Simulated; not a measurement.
**C4H9Br: single points with varied inputs**

How do the results and run time of C4H9Br respond when the settings are drawn wide?

Method: the settings change from run to run; program: unnamed code, Gaussian basis.

### 1 The geometry

An earlier PBE0-D4 in a triple-zeta def2 set relaxation fixed the geometry.

SMILES `CCC(C)Br`, 14 atoms, charge 0, spin multiplicity 1.

Atoms are counted from 1 here; the program's logs count them from 0.

Bond lengths: C1–C2 1.516 Å, C1–H6 1.092 Å, C1–H7 1.091 Å, C1–H8 1.094 Å, C2–C3 1.514 Å, C2–H9 1.098 Å, C2–H10 1.095 Å, C3–C4 1.509 Å, C3–Br5 1.972 Å, C3–H11 1.091 Å, C4–H12 1.095 Å, C4–H13 1.092 Å, C4–H14 1.090 Å. Angles: C2–C1–H6 110.8°, C2–C1–H7 111.1°, C2–C1–H8 111.1°, H6–C1–H7 108.1°, H6–C1–H8 107.8°, H7–C1–H8 107.8°, C1–C2–C3 114.9°, C1–C2–H9 109.5°, C1–C2–H10 110.6°, C3–C2–H9 106.2°, C3–C2–H10 108.9°, H9–C2–H10 106.3°, C2–C3–C4 113.4°, C2–C3–Br5 110.2°, C2–C3–H11 110.3°, C4–C3–Br5 108.6°, C4–C3–H11 110.8°, Br5–C3–H11 103.0° and more.

### 2 wB97X/def2-TZVPD

Set apart from the defaults: coordinates scaled by 1.25, the search for lower states set to full.

Input file in.yaml:

```yaml
crystal:
  periodic: [false, false, false]
  atoms:
    - {symbol: C, position_ang: [-1.241632, 2.091906, 0.154722]}
    - {symbol: C, position_ang: [0.129646, 0.823950, 0.477091]}
    - {symbol: C, position_ang: [-0.090305, -0.831950, -0.411250]}
    - {symbol: C, position_ang: [1.202820, -2.117651, 0.071428]}
    - {symbol: Br, position_ang: [-0.002222, -0.504108, -2.852562]}
    - {symbol: H, position_ang: [-1.033606, 3.226345, 0.884218]}
    - {symbol: H, position_ang: [-1.289635, 2.439383, -1.163603]}
    - {symbol: H, position_ang: [-2.465762, 1.591820, 0.500904]}
    - {symbol: H, position_ang: [0.181422, 0.535657, 1.817773]}
    - {symbol: H, position_ang: [1.351926, 1.343661, 0.147774]}
    - {symbol: H, position_ang: [-1.350982, -1.313469, -0.211618]}
    - {symbol: H, position_ang: [1.114108, -2.365924, 1.414322]}
    - {symbol: H, position_ang: [2.462197, -1.665216, -0.197090]}
    - {symbol: H, position_ang: [1.016149, -3.290778, -0.595982]}
basis:
  gaussian: {orbitals: def2-TZVPD}
hamiltonian: {xc: {name: wB97X}}
scf: {lower_state_search: full}
output: {forces: true}
```

Run with:

```
dft run in.yaml --threads 2 --pin off --events-out ev --progress --plain --max-ram 22528MiB --backend cuda --devices 0, --max-vram 18GiB
```

The log of the run, shortened:

```text
Functional definition: wB97X
  name "wB97X"
  cite "Chai & Head-Gordon, J. Chem. Phys. 128, 084106 (2008) doi:10.1063/1.2834918"
  cite "Becke, J. Chem. Phys. 107, 8554 (1997) doi:10.1063/1.475007"
[...]
  # The coefficients of nought are those of the uniform gas.
[...]
      + exact_x_lr(omega)
[...]
      + integral(e_c_pw_opposite_spin*poly(b97_u_opposite, 1, cos1, cos2, cos3, cos4))
1604 factors; their error is unknown
581 factors; integrals over basis functions are off by at most 3.0e-5 eV
[...]
mean field -74330.58992768 eV, -2731.5987967589 hartree, gradient 8.7e-5 eV, S^2 0.000000; 0 other end points of the search recorded, 0 dependent functions left out
[...]
reference -74330.58987437 eV, -2731.5987947996 hartree; 34, 34 occupied and 252, 252 virtual orbitals, 1604 factors
Total energy: -74330.58987437 eV, -2731.5987947996 hartree
Atom 0 at    -1.241632     2.091906     0.154722 Å, force    -0.561052     0.279769    -0.305569 eV/Å
Atom 1 at     0.129646     0.823950     0.477091 Å, force     0.790726     0.117862     0.438845 eV/Å
Atom 2 at    -0.090305    -0.831950    -0.411250 Å, force    -0.686467    -0.411638     1.614494 eV/Å
Atom 3 at     1.202820    -2.117651     0.071428 Å, force     0.568306    -0.283109     0.030331 eV/Å
Atom 4 at    -0.002222    -0.504108    -2.852562 Å, force    -0.059340    -0.384073     3.240113 eV/Å
Atom 5 at    -1.033606     3.226345     0.884218 Å, force    -0.537792    -4.028308    -2.433794 eV/Å
Atom 6 at    -1.289635     2.439383    -1.163603 Å, force     0.306483    -1.352605     4.558963 eV/Å
Atom 7 at    -2.465762     1.591820     0.500904 Å, force     4.308350     1.590006    -1.148277 eV/Å
Atom 8 at     0.181422     0.535657     1.817773 Å, force    -0.316957     0.832035    -4.574039 eV/Å
Atom 9 at     1.351926     1.343661     0.147774 Å, force    -4.294799    -1.820144     0.966638 eV/Å
Atom 10 at    -1.350982    -1.313469    -0.211618 Å, force     4.356330     1.672233    -0.892450 eV/Å
Atom 11 at     1.114108    -2.365924     1.414322 Å, force     0.130428     1.003663    -4.590456 eV/Å
Atom 12 at     2.462197    -1.665216    -0.197090 Å, force    -4.483678    -1.430052     0.869459 eV/Å
Atom 13 at     1.016149    -3.290778    -0.595982 Å, force     0.479462     4.214362     2.225742 eV/Å
Dipole moment:     0.022378    -0.030616     0.743477 e Å
```

Wall time 9.5 s (1 × H100 (card shared with other runs) with 2 threads of AMD EPYC 7R13, shared host); peak host memory 0.96 GiB.

Largest force 4.790 eV/Å, dipole 3.58 D.

### 3 wB97M-V/def2-TZVP

Set apart from the defaults: charge -1, multiplicity 2, relativity set to none, high accuracy.

Input file in.yaml:

```yaml
crystal:
  periodic: [false, false, false]
  atoms:
    - {symbol: C, position_ang: [-0.993306, 1.673525, 0.123777]}
    - {symbol: C, position_ang: [0.103717, 0.659160, 0.381673]}
    - {symbol: C, position_ang: [-0.072244, -0.665560, -0.329000]}
    - {symbol: C, position_ang: [0.962256, -1.694121, 0.057142]}
    - {symbol: Br, position_ang: [-0.001777, -0.403286, -2.282049]}
    - {symbol: H, position_ang: [-0.826885, 2.581076, 0.707375]}
    - {symbol: H, position_ang: [-1.031708, 1.951506, -0.930883]}
    - {symbol: H, position_ang: [-1.972609, 1.273456, 0.400723]}
    - {symbol: H, position_ang: [0.145138, 0.428525, 1.454218]}
    - {symbol: H, position_ang: [1.081540, 1.074929, 0.118219]}
    - {symbol: H, position_ang: [-1.080785, -1.050775, -0.169294]}
    - {symbol: H, position_ang: [0.891286, -1.892739, 1.131457]}
    - {symbol: H, position_ang: [1.969757, -1.332173, -0.157672]}
    - {symbol: H, position_ang: [0.812919, -2.632623, -0.476786]}
basis:
  gaussian: {orbitals: def2-TZVP}
total_charge: -1
magnetization: {spin_polarized: true, initial_magnetization: 1}
hamiltonian: {xc: {name: wB97M-V}, pseudopotentials: {relativity: none}}
accuracy: high
output: {forces: true}
```

Run with:

```
dft run in.yaml --threads 2 --pin off --events-out ev --progress --plain --max-ram 22528MiB --backend cpu
```

The log of the run:

```text
Functional definition: wB97M-V
  name "wB97M-V"
  cite "Mardirossian & Head-Gordon, J. Chem. Phys. 144, 214110 (2016) doi:10.1063/1.4952647"
  cite "Becke, J. Chem. Phys. 107, 8554 (1997) doi:10.1063/1.475007"
  cite "Vydrov & Van Voorhis, J. Chem. Phys. 133, 244103 (2010) doi:10.1063/1.3521275"
  # Of w^i u^j: cxij and so on, Table III.
  parameter omega = 0.3/bohr
  parameter cx = 0.15
  parameter cx01 = 1.007
  parameter cx10 = 0.259
  parameter css00 = 0.443
  parameter css04 = -1.437
  parameter css10 = -4.535
  parameter css20 = -3.390
  parameter css43 = 4.278
  parameter cos00 = 1.000
  parameter cos10 = 1.358
  parameter cos20 = 2.924
  parameter cos21 = -8.812
  parameter cos60 = -1.390
  parameter cos61 = 9.142
  parameter b = 6.0
  parameter c = 0.01
  gx(w, u) = 1 - cx + cx01*u + cx10*w
  gss(w, u) = css00 + css04*u^4 + css10*w + css20*w^2 + css43*w^4*u^3
  gos(w, u) = cos00 + cos10*w + (cos20 + cos21*u)*w^2 + (cos60 + cos61*u)*w^6
  exchange = spin_sum(e_x_unif_sr(omega)*gx(b97_w, b97_u_x)) + cx*exact_x_sr(omega) + exact_x_lr(omega)
  correlation = spin_sum(e_c_pw_mod_same_spin*gss(b97_w, b97_u_same))
      + integral(e_c_pw_mod_opposite_spin*gos(b97_w_opposite, b97_u_opposite)) + vv10(b, c)
4154 factors; integrals over basis functions are off by at most 3.8e-8 eV
510 factors; integrals over basis functions are off by at most 2.4e-9 eV
mean field evaluation 1: about -74331.6990 eV, gradient 2.4e1 eV
mean field evaluation 2: about -74333.1332 eV, gradient 1.7e1 eV
mean field evaluation 4: about -74334.4828 eV, gradient 1.2e0 eV
mean field evaluation 8: about -74334.6455 eV, gradient 2.1e-1 eV
mean field evaluation 16: about -74334.6543 eV, gradient 2.5e-2 eV
mean field evaluation 32: about -74334.6544 eV, gradient 2.1e-5 eV
mean field -74334.65435953 eV, -2731.7481618743 hartree, gradient 5.7e-8 eV, S^2 0.752822; 4 other end points of the search recorded, 0 dependent functions left out
the calculation of the forces begins
reference -74334.65436450 eV, -2731.7481620568 hartree; 35, 34 occupied and 191, 192 virtual orbitals, 4154 factors
Total energy: -74334.65436450 eV, -2731.7481620568 hartree
Atom 0 at    -0.993306     1.673525     0.123777 Å, force    -0.090334     0.167747    -0.107025 eV/Å
Atom 1 at     0.103717     0.659160     0.381673 Å, force    -0.011361    -0.838127     0.449307 eV/Å
Atom 2 at    -0.072244    -0.665560    -0.329000 Å, force    -0.410897    -0.653367     4.946254 eV/Å
Atom 3 at     0.962256    -1.694121     0.057142 Å, force    -0.471795     0.358550     0.580453 eV/Å
Atom 4 at    -0.001777    -0.403286    -2.282049 Å, force     0.385619     0.831418    -6.075520 eV/Å
Atom 5 at    -0.826885     2.581076     0.707375 Å, force    -0.010626     0.110141     0.062028 eV/Å
Atom 6 at    -1.031708     1.951506    -0.930883 Å, force     0.004458    -0.099487     0.016977 eV/Å
Atom 7 at    -1.972609     1.273456     0.400723 Å, force    -0.006051    -0.051917    -0.004496 eV/Å
Atom 8 at     0.145138     0.428525     1.454218 Å, force     0.128816     0.374196     0.300593 eV/Å
Atom 9 at     1.081540     1.074929     0.118219 Å, force     0.159469     0.121833    -0.187697 eV/Å
Atom 10 at    -1.080785    -1.050775    -0.169294 Å, force    -0.119503    -0.066097     0.131071 eV/Å
Atom 11 at     0.891286    -1.892739     1.131457 Å, force     0.301982    -0.238838     0.205058 eV/Å
Atom 12 at     1.969757    -1.332173    -0.157672 Å, force     0.190587     0.093959    -0.145519 eV/Å
Atom 13 at     0.812919    -2.632623    -0.476786 Å, force    -0.050365    -0.110012    -0.171484 eV/Å
Dipole moment:    -0.060777     0.159697     0.539988 e Å
```

It took 4.2 min on 2 threads of AMD EPYC 7R13, shared host; peak memory 3.1 GiB.

Largest force 6.144 eV/Å, ⟨S²⟩ 0.753.

### 4 PBE/def2-TZVPD

Options: D3(BJ) dispersion.

in.yaml, as its differences from that of step 3:

```diff
@@ -18,7 +18,3 @@
 basis:
-  gaussian: {orbitals: def2-TZVP}
-total_charge: -1
-magnetization: {spin_polarized: true, initial_magnetization: 1}
-hamiltonian: {xc: {name: wB97M-V}, pseudopotentials: {relativity: none}}
-accuracy: high
-output: {forces: true}
+  gaussian: {orbitals: def2-TZVPD}
+hamiltonian: {xc: {name: PBE}, dispersion: d3bj}
```

Run with:

```
dft run in.yaml --threads 2 --pin off --events-out ev --progress --plain --max-ram 22528MiB --backend cuda --devices 0, --max-vram 18GiB
```

The log of the run:

```text
Functional definition: PBE
  name "PBE"
  cite "Perdew, Burke & Ernzerhof, Phys. Rev. Lett. 77, 3865 (1996) doi:10.1103/PhysRevLett.77.3865"
  parent pbe
  parameter kappa = 0.804
  parameter beta = 0.06672455060314922
  exchange = pbe_x(kappa = kappa, mu = beta*pi^2/3)
  correlation = pbe_c(beta = beta)
1575 factors; their error is unknown
mean field evaluation 1: about -74306.9576 eV, gradient 9.1e1 eV
mean field evaluation 2: about -74198.1364 eV, gradient 1.9e2 eV
mean field evaluation 4: about -74325.6701 eV, gradient 2.1e1 eV
mean field evaluation 8: about -74326.6514 eV, gradient 6.9e-2 eV
mean field evaluation 16: about -74326.5931 eV, gradient 2.0e-4 eV
mean field -74326.59307583 eV, -2731.4519151623 hartree, gradient 3.2e-5 eV, S^2 0.000000; 0 other end points of the search recorded, 0 dependent functions left out
reference -74326.59313981 eV, -2731.4519175139 hartree; 34, 34 occupied and 252, 252 virtual orbitals, 1575 factors
Total energy: -74326.91887729 eV, -2731.4638881452 hartree
```

Run time: 2.4 s. Hardware: 1 × H100 (card shared with other runs) with 2 threads of AMD EPYC 7R13, shared host; peak host memory 0.86 GiB.

### 5 B3LYP/def2-TZVPP

Set apart from the defaults: unrestricted orbitals, a point charge of 2.00 e beside it, D3(BJ) dispersion, the search for lower states set to full.

in.yaml, as its differences from that of step 4:

```diff
@@ -18,3 +18,6 @@
 basis:
-  gaussian: {orbitals: def2-TZVPD}
-hamiltonian: {xc: {name: PBE}, dispersion: d3bj}
+  gaussian: {orbitals: def2-TZVPP, point_charges: [{charge: 2.00, position_ang: [6.478, 0.436, -0.290]}]}
+magnetization: {spin_polarized: true, initial_magnetization: 0}
+hamiltonian: {xc: {name: B3LYP}, dispersion: d3bj}
+scf: {lower_state_search: full}
+output: {forces: true}
```

The command is unchanged.

The log of the run, shortened:

```text
Functional definition: B3LYP
  name "B3LYP"
  cite "Stephens, Devlin, Chabalowski & Frisch, J. Phys. Chem. 98, 11623 (1994) doi:10.1021/j100096a001"
  cite "Becke, Phys. Rev. A 38, 3098 (1988) doi:10.1103/PhysRevA.38.3098"
  cite "Lee, Yang & Parr, Phys. Rev. B 37, 785 (1988) doi:10.1103/PhysRevB.37.785"
  cite "Vosko, Wilk & Nusair, Can. J. Phys. 58, 1200 (1980) doi:10.1139/p80-159"
[...]
1664 factors; their error is unknown
[...]
mean field -74344.55134557 eV, -2732.1118694027 hartree, gradient 5.4e-5 eV, S^2 0.000000; 0 other end points of the search recorded, 0 dependent functions left out
[...]
reference -74344.55162876 eV, -2732.1118798098 hartree; 34, 34 occupied and 264, 264 virtual orbitals, 1664 factors
Total energy: -74345.11156521 eV, -2732.1324570950 hartree
Atom 0 at    -0.993306     1.673525     0.123777 Å, force    -0.148596     0.227883    -0.053473 eV/Å
[...]
Atom 4 at    -0.001777    -0.403286    -2.282049 Å, force     0.121319     0.042526    -0.352638 eV/Å
Atom 5 at    -0.826885     2.581076     0.707375 Å, force    -0.041087    -0.057570    -0.032604 eV/Å
Atom 6 at    -1.031708     1.951506    -0.930883 Å, force    -0.018965    -0.011742     0.087618 eV/Å
Atom 7 at    -1.972609     1.273456     0.400723 Å, force     0.105908     0.032235    -0.016536 eV/Å
Atom 8 at     0.145138     0.428525     1.454218 Å, force    -0.021691     0.031355    -0.040225 eV/Å
Atom 9 at     1.081540     1.074929     0.118219 Å, force     0.058570     0.036854    -0.048177 eV/Å
Atom 10 at    -1.080785    -1.050775    -0.169294 Å, force     0.142409     0.012556     0.026384 eV/Å
Atom 11 at     0.891286    -1.892739     1.131457 Å, force     0.014530    -0.022465    -0.061041 eV/Å
Atom 12 at     1.969757    -1.332173    -0.157672 Å, force     0.100055     0.061931    -0.059378 eV/Å
Atom 13 at     0.812919    -2.632623    -0.476786 Å, force     0.055126     0.057158     0.048804 eV/Å
Dipole moment:    -0.413045    -0.052665     0.433233 e Å
```

Run time: 3.7 s. Hardware: 1 × H100 (card shared with other runs) with 2 threads of AMD EPYC 7R13, shared host; peak host memory 0.97 GiB.

Largest force 0.377 eV/Å, dipole 2.89 D, ⟨S²⟩ 0.000.

### 6 wB97X/ANO-RCC-VTZP

Set apart from the defaults: charge -1, multiplicity 2, restricted open-shell orbitals, atoms shaken by 0.03 Å, relativity set to scalar.

Input file in.yaml:

```yaml
crystal:
  periodic: [false, false, false]
  atoms:
    - {symbol: C, position_ang: [-0.963587, 1.651912, 0.139733]}
    - {symbol: C, position_ang: [0.079824, 0.605066, 0.414567]}
    - {symbol: C, position_ang: [-0.047368, -0.666587, -0.355993]}
    - {symbol: C, position_ang: [0.928367, -1.707775, 0.067195]}
    - {symbol: Br, position_ang: [-0.003173, -0.442573, -2.263038]}
    - {symbol: H, position_ang: [-0.849400, 2.569178, 0.745362]}
    - {symbol: H, position_ang: [-1.000814, 1.898970, -0.894720]}
    - {symbol: H, position_ang: [-1.971065, 1.266670, 0.431508]}
    - {symbol: H, position_ang: [0.099414, 0.381719, 1.524569]}
    - {symbol: H, position_ang: [1.103428, 1.134597, 0.173474]}
    - {symbol: H, position_ang: [-1.083823, -1.047564, -0.114070]}
    - {symbol: H, position_ang: [0.913850, -1.862145, 1.129209]}
    - {symbol: H, position_ang: [1.954789, -1.325237, -0.154528]}
    - {symbol: H, position_ang: [0.800660, -2.628635, -0.495031]}
basis:
  gaussian: {orbitals: ANO-RCC-VTZP}
total_charge: -1
magnetization: {spin_polarized: false, initial_magnetization: 1}
hamiltonian: {xc: {name: wB97X}, pseudopotentials: {relativity: scalar}}
output: {forces: true}
```

Same command.

The log of the run, shortened:

```text
Functional definition: wB97X
  name "wB97X"
  cite "Chai & Head-Gordon, J. Chem. Phys. 128, 084106 (2008) doi:10.1063/1.2834918"
  cite "Becke, J. Chem. Phys. 107, 8554 (1997) doi:10.1063/1.475007"
[...]
  # The coefficients of nought are those of the uniform gas.
[...]
      + exact_x_lr(omega)
[...]
      + integral(e_c_pw_opposite_spin*poly(b97_u_opposite, 1, cos1, cos2, cos3, cos4))
1825 factors; their error is unknown
527 factors; integrals over basis functions are off by at most 4.6e-6 eV
[...]
mean field -75218.66906525 eV, -2764.2351031030 hartree, gradient 1.1e-5 eV, S^2 0.750000; 6 other end points of the search recorded, 0 dependent functions left out
[...]
reference -75218.66905749 eV, -2764.2351028177 hartree; 35, 34 occupied and 254, 255 virtual orbitals, 1825 factors
Total energy: -75218.66905749 eV, -2764.2351028177 hartree
Relativity: scalar
[...]
Atom 4 at    -0.003173    -0.442573    -2.263038 Å, force    -0.010815     0.173904    -0.662588 eV/Å
Atom 5 at    -0.849400     2.569178     0.745362 Å, force     0.297884    -0.415415    -0.277892 eV/Å
Atom 6 at    -1.000814     1.898970    -0.894720 Å, force    -0.025515     0.366953    -0.893379 eV/Å
Atom 7 at    -1.971065     1.266670     0.431508 Å, force     0.570062     0.179738    -0.283049 eV/Å
Atom 8 at     0.099414     0.381719     1.524569 Å, force    -0.016604    -0.052622    -1.148562 eV/Å
Atom 9 at     1.103428     1.134597     0.173474 Å, force    -1.541806    -1.288980     0.551230 eV/Å
Atom 10 at    -1.083823    -1.047564    -0.114070 Å, force     0.921060     0.286342    -0.558069 eV/Å
Atom 11 at     0.913850    -1.862145     1.129209 Å, force    -0.377901    -0.271916     0.565392 eV/Å
Atom 12 at     1.954789    -1.325237    -0.154528 Å, force    -0.547627    -0.354786     0.109870 eV/Å
Atom 13 at     0.800660    -2.628635    -0.495031 Å, force    -0.083150    -0.207330     0.210439 eV/Å
Dipole moment:     0.166451     0.432150    -2.472338 e Å
```

It took 21 s on 1 × H100 (card shared with other runs) with 2 threads of AMD EPYC 7R13, shared host; peak host memory 1.4 GiB.

Largest force 3.381 eV/Å.

### 7 wB97X/def2-TZVPP

Options: coordinates scaled by 0.96, high accuracy, the search for lower states set to full.

Input file in.yaml:

```yaml
crystal:
  periodic: [false, false, false]
  atoms:
    - {symbol: C, position_ang: [-0.953574, 1.606584, 0.118826]}
    - {symbol: C, position_ang: [0.099568, 0.632794, 0.366406]}
    - {symbol: C, position_ang: [-0.069355, -0.638938, -0.315840]}
    - {symbol: C, position_ang: [0.923766, -1.626356, 0.054857]}
    - {symbol: Br, position_ang: [-0.001706, -0.387155, -2.190767]}
    - {symbol: H, position_ang: [-0.793810, 2.477833, 0.679080]}
    - {symbol: H, position_ang: [-0.990439, 1.873446, -0.893647]}
    - {symbol: H, position_ang: [-1.893705, 1.222518, 0.384694]}
    - {symbol: H, position_ang: [0.139332, 0.411384, 1.396049]}
    - {symbol: H, position_ang: [1.038279, 1.031932, 0.113490]}
    - {symbol: H, position_ang: [-1.037554, -1.008744, -0.162523]}
    - {symbol: H, position_ang: [0.855635, -1.817029, 1.086199]}
    - {symbol: H, position_ang: [1.890967, -1.278886, -0.151365]}
    - {symbol: H, position_ang: [0.780403, -2.527318, -0.457714]}
basis:
  gaussian: {orbitals: def2-TZVPP}
hamiltonian: {xc: {name: wB97X}}
accuracy: high
scf: {lower_state_search: full}
output: {forces: true}
```

Launched as before.

The log of the run, shortened:

```text
Functional definition: wB97X
  name "wB97X"
  cite "Chai & Head-Gordon, J. Chem. Phys. 128, 084106 (2008) doi:10.1063/1.2834918"
  cite "Becke, J. Chem. Phys. 107, 8554 (1997) doi:10.1063/1.475007"
[...]
  # The coefficients of nought are those of the uniform gas.
[...]
      + exact_x_lr(omega)
[...]
      + integral(e_c_pw_opposite_spin*poly(b97_u_opposite, 1, cos1, cos2, cos3, cos4))
5225 factors; integrals over basis functions are off by at most 2.0e-8 eV
546 factors; integrals over basis functions are off by at most 4.0e-9 eV
[...]
mean field -74342.57776462 eV, -2732.0393416408 hartree, gradient 5.0e-8 eV, S^2 0.000000; 0 other end points of the search recorded, 0 dependent functions left out
[...]
reference -74342.57776114 eV, -2732.0393415130 hartree; 34, 34 occupied and 264, 264 virtual orbitals, 5225 factors
Total energy: -74342.57776114 eV, -2732.0393415130 hartree
[...]
Atom 4 at    -0.001706    -0.387155    -2.190767 Å, force     0.026653     0.164523    -1.691309 eV/Å
Atom 5 at    -0.793810     2.477833     0.679080 Å, force     0.179717     1.392709     0.839758 eV/Å
Atom 6 at    -0.990439     1.873446    -0.893647 Å, force    -0.114999     0.486832    -1.556471 eV/Å
Atom 7 at    -1.893705     1.222518     0.384694 Å, force    -1.491007    -0.553662     0.399188 eV/Å
Atom 8 at     0.139332     0.411384     1.396049 Å, force     0.110510    -0.277050     1.568341 eV/Å
Atom 9 at     1.038279     1.031932     0.113490 Å, force     1.488760     0.620709    -0.346139 eV/Å
Atom 10 at    -1.037554    -1.008744    -0.162523 Å, force    -1.521001    -0.593093     0.371832 eV/Å
Atom 11 at     0.855635    -1.817029     1.086199 Å, force    -0.038091    -0.348528     1.572099 eV/Å
Atom 12 at     1.890967    -1.278886    -0.151365 Å, force     1.546746     0.503708    -0.308840 eV/Å
Atom 13 at     0.780403    -2.527318    -0.457714 Å, force    -0.160437    -1.457952    -0.767504 eV/Å
Dipole moment:     0.000348    -0.032705     0.454872 e Å
```

It took 22 s on 1 × H100 (card shared with other runs) with 2 threads of AMD EPYC 7R13, shared host; peak host memory 1.5 GiB.

Largest force 1.700 eV/Å, dipole 2.19 D.

(Continued in part 2 of 2.)
